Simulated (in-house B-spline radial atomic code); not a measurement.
# Cl⁸⁺: ionisation energy by several methods

Wanted: one ionisation energy, Cl⁸⁺ to configuration [He] 2s2 2p4, up the ladder of functionals.

The numbers are computed with in-house B-spline radial atomic code version 1 (scalar-relativistic (X2C), several functionals, spin-polarised; spherical all-electron atom at the radial basis limit), except any that are marked as measured or tabulated.

### Step 1. The system

```
element       : chlorine (Z = 17)
charge        : +8
electrons     : 9
configuration : [He] 2s2 2p5
nucleus       : Fermi, rms radius 3.365 fm
```

The outer shells:

[He] 2s2 2p5
```
[He] core
2s [↑↓]
2p [↑↓][↑↓][↑ ]
```

Where spins are not typed, each open shell is filled with up spins first.

### Step 2. LDA (PW92)

The run's settings:

```ini
Z = 17
electrons = 9.0
configuration = [He] 2s2 2p5
hamiltonian = x2c
method = lda,pw
spin_polarised = True
nucleus = fermi
rms_radius = 3.3654
mass_number = 35
atomic_mass = 34.968852694
speed_of_light = 137.035999084
```

### Step 3. TPSS, a meta-GGA

Changes to the settings of step 2:

```diff
@@ -4,3 +4,3 @@
 hamiltonian = x2c
-method = lda,pw
+method = tpss,tpss
 spin_polarised = True
```

### Step 4. OLYP, a GGA

Changes to the settings of step 3:

```diff
@@ -4,3 +4,3 @@
 hamiltonian = x2c
-method = tpss,tpss
+method = optx,lyp
 spin_polarised = True
```

### Step 5. LDA (VWN5)

Changes to the settings of step 4:

```diff
@@ -4,3 +4,3 @@
 hamiltonian = x2c
-method = optx,lyp
+method = lda,vwn
 spin_polarised = True
```

### Step 6. BP86, a GGA

Changes to the settings of step 5:

```diff
@@ -4,3 +4,3 @@
 hamiltonian = x2c
-method = lda,vwn
+method = b88,p86
 spin_polarised = True
```

### Step 7. AM05, a GGA

Changes to the settings of step 6:

```diff
@@ -4,3 +4,3 @@
 hamiltonian = x2c
-method = b88,p86
+method = am05
 spin_polarised = True
```

### Step 8. RPBE, a GGA

Changes to the settings of step 7:

```diff
@@ -4,3 +4,3 @@
 hamiltonian = x2c
-method = am05
+method = rpbe,pbe
 spin_polarised = True
```

### Step 9. Hartree-Fock

Changes to the settings of step 8:

```diff
@@ -4,3 +4,3 @@
 hamiltonian = x2c
-method = rpbe,pbe
+method = hf
 spin_polarised = True
```

Q: The tabulated ionisation energy is 400.851 ± 0.012 eV (measured; NIST Atomic Spectra Database). What does each method give, and which comes nearest?

As calculated:

| method | rung | total energy (hartree) | ΔSCF (eV) | −ε highest (eV) | ΔSCF less tabulated (eV) |
| --- | --- | --- | --- | --- | --- |
| LDA (PW92) | LDA | -432.2036 | 401.31 | 374.75 (2p down) | +0.46 |
| LDA (VWN5) | LDA | -432.2079 | 401.32 | 374.76 (2p down) | +0.47 |
| OLYP | GGA | -433.7404 | 401.67 | 375.48 (2p down) | +0.82 |
| BP86 | GGA | -433.7668 | 401.74 | 375.15 (2p down) | +0.89 |
| AM05 | GGA | -432.4164 | 400.84 | 374.38 (2p down) | -0.01 |
| RPBE | GGA | -433.7058 | 401.29 | 374.80 (2p down) | +0.44 |
| TPSS | meta-GGA | -433.7462 | 401.70 | 375.34 (2p down) | +0.85 |
| Hartree-Fock | Hartree-Fock | -433.3902 | 399.37 | 402.03 (2p down) | -1.48 |

The tabulated ionisation energy is 400.851 ± 0.012 eV (measured; NIST Atomic Spectra Database). AM05 comes nearest (-0.01 eV) and Hartree-Fock is farthest (-1.48 eV, 0.37 %). Mean absolute error by rung (exchange-only levels left out): LDA 0.46 eV, GGA 0.54 eV, meta-GGA 0.85 eV, Hartree-Fock 1.48 eV. Relativistic terms that these runs lack can be as large as the gaps between close methods, so the nearest may be so by luck. Open shells are averaged (over orientations, and over spins where the run is restricted), while tables refer to the lowest levels. For the semilocal functionals minus the highest level recovers only 93 % of their own ΔSCF value, a mark of self-interaction.

**Sources of the measured values.**

From NIST Atomic Spectra Database: ionisation energy of Cl⁸⁺ 400.851 eV.

Time and hardware: 8 timed runs behind this took 0.21 to 0.37 s of wall time each (median 0.26 s), on one thread (processor not recorded).
